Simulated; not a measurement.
# The first electron to leave Bk¹²⁺

Bk¹²⁺ stands in [Hg] 5f2 6p3. From which sub-shell is an electron easiest to take? Each removal is a run of its own. The parent's configuration is the lowest that an earlier search found at this level.

Method: scalar-relativistic Kohn-Sham, r2SCAN, spin-polarised, spherical densities, finite nucleus; open shells are filled with parallel spins first. Code: a radial shooting solver on a logarithmic mesh, Libxc functionals.

5 further runs of the same task are left out: 1 that didn't finish, 4 set aside as unsound or not needed.

## Step 1: Starting point

| Quantity | Value |
| --- | --- |
| element | berkelium (Z = 97) |
| charge | +12 |
| electrons | 85 |
| configuration | [Hg] 5f2 6p3 |
| nuclear rms radius | 5.8153 fm |

Outer shells as boxes (Hund's rule):

Bk¹²⁺
```
[Hg] core
5f [↑ ][↑ ][  ][  ][  ][  ][  ]
6p [↑ ][↑ ][↑ ]
```

In the logs a row gives level, spin channel, occupation and eigenvalue; Etot, Ekin, Encl (electron-nucleus), Eh (Hartree) and Exc are energies, all in hartree; err is the last residual, it the number of iterations.

## Step 2: The parent, Bk¹²⁺

From an earlier run at this level the parent has E = -32013.381741 hartree and these outer levels (eV):

```csv
level,occupation,energy (eV)
5d up,5,-331.24
5d down,5,-328.04
6s up,1,-240.49
6s down,1,-233.40
5f up,2,-199.22
6p up,3,-196.82
5f down,0,-194.68
6p down,0,-189.06
```

## Step 3: Remove 6p: [Hg] 5f2 6p2

Settings of this run:

```text
Z 97
configuration [Hg] 5f2 6p2
relativity scalar-relativistic
functional r2scan,r2scan
spin polarised
nucleus finite rms 5.8153 fm
c 137.035999084
```

What it wrote:

```text
1s      1   1.0000       -4867.10985321
2s      1   1.0000        -937.53395729
2p      1   3.0000        -765.41800619
3s      1   1.0000        -247.89359390
3p      1   3.0000        -200.55676106
3d      1   5.0000        -162.62821615
4s      1   1.0000         -71.84734356
4p      1   3.0000         -56.35340113
4d      1   5.0000         -41.83441917
4f      1   7.0000         -26.92030684
5s      1   1.0000         -22.92012590
5p      1   3.0000         -17.94509219
5d      1   5.0000         -12.90065458
5f      1   2.0000          -8.01601314
6s      1   1.0000          -9.46905155
6p      1   2.0000          -7.82331070
1s      2   1.0000       -4867.10020122
2s      2   1.0000        -937.53189059
2p      2   3.0000        -765.41233174
3s      2   1.0000        -247.86954687
3p      2   3.0000        -200.53076554
3d      2   5.0000        -162.60698174
4s      2   1.0000         -71.83003811
4p      2   3.0000         -56.33966420
4d      2   5.0000         -41.81771698
4f      2   7.0000         -26.89386410
5s      2   1.0000         -22.84092829
5p      2   3.0000         -17.85259450
5d      2   5.0000         -12.78915580
5f      2   0.0000          -7.86628391
6s      2   1.0000          -9.25486589
6p      2   0.0000          -7.59089861
Etot -32005.858511622904
Ekin 38505.39591937039
Encl -81075.42653875085
Eh 11074.975817001281
Exc -510.80370924372454
err 1.7960152898754534e-06
it 12
```

E − E(parent) = 204.72 eV.

## Step 4: Remove 5f: [Hg] 5f1 6p3

Input: that of step 3 with these lines changed.

```diff
@@ -1,3 +1,3 @@
 Z 97
-configuration [Hg] 5f2 6p2
+configuration [Hg] 5f1 6p3
 relativity scalar-relativistic
```

What it wrote:

```text
1s      1   1.0000       -4867.31162853
2s      1   1.0000        -937.76576126
2p      1   3.0000        -765.64931196
3s      1   1.0000        -248.14977834
3p      1   3.0000        -200.81262080
3d      1   5.0000        -162.88587501
4s      1   1.0000         -72.09614909
4p      1   3.0000         -56.60063836
4d      1   5.0000         -42.08091827
4f      1   7.0000         -27.16790281
5s      1   1.0000         -23.13098561
5p      1   3.0000         -18.13266031
5d      1   5.0000         -13.06551238
5f      1   1.0000          -8.15450378
6s      1   1.0000          -9.58737220
6p      1   3.0000          -7.93043401
1s      2   1.0000       -4867.29658520
2s      2   1.0000        -937.76246464
2p      2   3.0000        -765.64064590
3s      2   1.0000        -248.13396021
3p      2   3.0000        -200.79496285
3d      2   5.0000        -162.87022578
4s      2   1.0000         -72.07884846
4p      2   3.0000         -56.58535673
4d      2   5.0000         -42.06299240
4f      2   7.0000         -27.14462646
5s      2   1.0000         -23.06944984
5p      2   3.0000         -18.07066471
5d      2   5.0000         -12.98887940
5f      2   0.0000          -8.02978873
6s      2   1.0000          -9.35062778
6p      2   0.0000          -7.66040325
Etot -32005.64569206366
Ekin 38505.946194913755
Encl -81056.9300206731
Eh 11055.777248775488
Exc -510.43911507980386
err 2.1411351505123096e-06
it 12
```

E − E(parent) = 210.51 eV.

## Step 5: Remove 6s: [Xe] 4f14 5d10 5f2 6s1 6p3

Input: that of step 4 with these lines changed.

```diff
@@ -1,3 +1,3 @@
 Z 97
-configuration [Hg] 5f1 6p3
+configuration [Xe] 4f14 5d10 5f2 6s1 6p3
 relativity scalar-relativistic
```

What it wrote:

```text
1s      1   1.0000       -4867.18464971
2s      1   1.0000        -937.60312076
2p      1   3.0000        -765.48777698
3s      1   1.0000        -247.96537943
3p      1   3.0000        -200.62878714
3d      1   5.0000        -162.70038796
4s      1   1.0000         -71.92206380
4p      1   3.0000         -56.42790974
4d      1   5.0000         -41.90943562
4f      1   7.0000         -26.99560168
5s      1   1.0000         -22.99815877
5p      1   3.0000         -18.01918454
5d      1   5.0000         -12.97425039
5f      1   2.0000          -8.09238605
6s      1   1.0000          -9.56115848
6p      1   3.0000          -7.90923338
1s      2   1.0000       -4867.16520364
2s      2   1.0000        -937.59776804
2p      2   3.0000        -765.47698668
3s      2   1.0000        -247.93673038
3p      2   3.0000        -200.59770694
3d      2   5.0000        -162.67376234
4s      2   1.0000         -71.89379711
4p      2   3.0000         -56.40280862
4d      2   5.0000         -41.88001250
4f      2   7.0000         -26.95673152
5s      2   1.0000         -22.89555169
5p      2   3.0000         -17.90519268
5d      2   5.0000         -12.82686093
5f      2   0.0000          -7.87151476
6s      2   0.0000          -9.16505943
6p      2   0.0000          -7.50146674
Etot -32004.514186278106
Ekin 38502.76581727327
Encl -81065.69248011247
Eh 11069.38032916656
Exc -510.96785260546653
err 7.5844825375928846e-06
it 11
```

E − E(parent) = 241.30 eV.

## Step 6: Remove 5d: [Xe] 4f14 5d9 5f2 6s2 6p3

Settings of this run:

```text
Z 97
configuration [Xe] 4f14 5d9 5f2 6s2 6p3
relativity scalar-relativistic
functional r2scan,r2scan
spin polarised
nucleus finite rms 5.8153 fm
c 137.035999084
```

What it wrote:

```text
1s      1   1.0000       -4867.52361795
2s      1   1.0000        -937.96994047
2p      1   3.0000        -765.85468887
3s      1   1.0000        -248.30530874
3p      1   3.0000        -200.96803574
3d      1   5.0000        -163.04600979
4s      1   1.0000         -72.23945055
4p      1   3.0000         -56.74097501
4d      1   5.0000         -42.22221027
4f      1   7.0000         -27.30875643
5s      1   1.0000         -23.27082738
5p      1   3.0000         -18.26934085
5d      1   5.0000         -13.19131026
5f      1   2.0000          -8.25460421
6s      1   1.0000          -9.64225692
6p      1   3.0000          -7.96927799
1s      2   1.0000       -4867.50859847
2s      2   1.0000        -937.95194506
2p      2   3.0000        -765.83331998
3s      2   1.0000        -248.27543085
3p      2   3.0000        -200.93473882
3d      2   5.0000        -163.01191023
4s      2   1.0000         -72.20687923
4p      2   3.0000         -56.71499004
4d      2   5.0000         -42.19010177
4f      2   7.0000         -27.26449931
5s      2   1.0000         -23.12510940
5p      2   3.0000         -18.10522680
5d      2   4.0000         -13.00796865
5f      2   0.0000          -8.03617360
6s      2   1.0000          -9.35511551
6p      2   0.0000          -7.66565229
Etot -32000.86223811999
Ekin 38500.98520842897
Encl -81036.68923683414
Eh 11045.042005791041
Exc -510.2002155058605
err 1.9968334382483167e-06
it 12
```

E − E(parent) = 340.67 eV.

## Step 7: What came out

```csv
case,final configuration,Δ-SCF (eV),−ε of the level emptied (eV)
remove 6p,[Hg] 5f2 6p2,204.72,196.82
remove 5f,[Hg] 5f1 6p3,210.51,199.22
remove 6s,[Xe] 4f14 5d10 5f2 6s1 6p3,241.30,233.40
remove 5d,[Xe] 4f14 5d9 5f2 6s2 6p3,340.67,328.04
```

What this shows: Removal from 6p costs least (204.72 eV), ahead of 5f (210.51 eV). 6p is also the highest occupied level of the parent. NIST lists 218 eV (theoretical); its ground configuration differs from the one found lowest here for the parent. Open shells are spherical and high-spin; term and fine-structure splittings are not resolved. Spin-orbit splitting is averaged out at the scalar-relativistic level.

Time and hardware: 5 timed runs behind this took 0.25 to 0.27 s of wall time each (median 0.27 s), on one thread (processor not recorded).
